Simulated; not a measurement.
# Sb2O3 (Senarmontite): the cost of one run


The runs add the D3(BJ) dispersion term to the functional named.

### 1 Starting point

The structure is cubic, space group Fd-3m (No. 227). Conventional cell: a = 11.152 Å, b = 11.152 Å, c = 11.152 Å, α = 90.00°, β = 90.00°, γ = 90.00°. Around Sb (site symmetry 3m) lie 3 O at 1.98 Å. Around O (site symmetry 2mm) lie 2 Sb at 1.98 Å.

As a file:

```xyz
20
Lattice="0.0000 5.5759 5.5759 5.5759 0.0000 5.5759 5.5759 5.5759 0.0000" Properties=species:S:1:pos:R:3 pbc="T T T"
Sb    9.8724    9.8724    9.8724
Sb    4.0674    7.0845    7.0845
Sb    6.8554    6.8554    9.8724
Sb    7.0845    4.0674    7.0845
Sb    9.8724    6.8554    6.8554
Sb    4.0674    4.0674    4.0674
Sb    6.8554    9.8724    6.8554
Sb    7.0845    7.0845    4.0674
O     2.0770    5.5759    5.5759
O     2.7880    4.8650    2.7880
O     9.0749    5.5759    5.5759
O     2.7880    0.7109    2.7880
O     5.5759    2.0770    5.5759
O     2.7880    2.7880    4.8650
O     5.5759    9.0749    5.5759
O     2.7880    2.7880    0.7109
O     0.7109    2.7880    2.7880
O     5.5759    5.5759    2.0770
O     4.8650    2.7880    2.7880
O     5.5759    5.5759    9.0749
```

### 2 First run, at the start cell

Input file input.yaml:

```yaml
crystal:
  lattice:
    - [0.0, 5.57595, 5.57595]
    - [5.57595, 0.0, 5.57595]
    - [5.57595, 5.57595, 0.0]
  atoms:
    - { symbol: Sb, position: [0.88527, 0.88527, 0.88527] }
    - { symbol: Sb, position: [0.90581, 0.36473, 0.36473] }
    - { symbol: Sb, position: [0.88527, 0.88527, 0.34419] }
    - { symbol: Sb, position: [0.36473, 0.90581, 0.36473] }
    - { symbol: Sb, position: [0.34419, 0.88527, 0.88527] }
    - { symbol: Sb, position: [0.36473, 0.36473, 0.36473] }
    - { symbol: Sb, position: [0.88527, 0.34419, 0.88527] }
    - { symbol: Sb, position: [0.36473, 0.36473, 0.90581] }
    - { symbol: O, position: [0.81375, 0.18625, 0.18625] }
    - { symbol: O, position: [0.43625, 0.06375, 0.43625] }
    - { symbol: O, position: [0.18625, 0.81375, 0.81375] }
    - { symbol: O, position: [0.06375, 0.43625, 0.06375] }
    - { symbol: O, position: [0.18625, 0.81375, 0.18625] }
    - { symbol: O, position: [0.43625, 0.43625, 0.06375] }
    - { symbol: O, position: [0.81375, 0.18625, 0.81375] }
    - { symbol: O, position: [0.06375, 0.06375, 0.43625] }
    - { symbol: O, position: [0.43625, 0.06375, 0.06375] }
    - { symbol: O, position: [0.18625, 0.18625, 0.81375] }
    - { symbol: O, position: [0.06375, 0.43625, 0.43625] }
    - { symbol: O, position: [0.81375, 0.81375, 0.18625] }
basis:
  ecutwfc: 420
  ecutrho_ratio: 4
kpoints:
  mp_grid: { grid: [4, 4, 4] }
hamiltonian:
  xc: pbe
  dispersion: d3bj
scf:
  occupations: { method: gaussian, width: 0.05 }
output:
  forces: true
  stress: true
  eigenvalues: true
relax:
  f_tol: 0.03
  max_steps: 60
  cell: { stress_tol: 0.3 }
```

On the command line:

```console
> dft run input.yaml --threads 4 --pin off --max-ram 10240MiB --backend cpu --events-out ev --progress --plain --runs-dir out
```

Q: Estimate wall time and peak memory on 4 threads of Intel Xeon Platinum 8259CL at 2.50GHz (Skylake/Cascade Lake), shared host.

About 32 s, with a peak of 1.3 GiB.
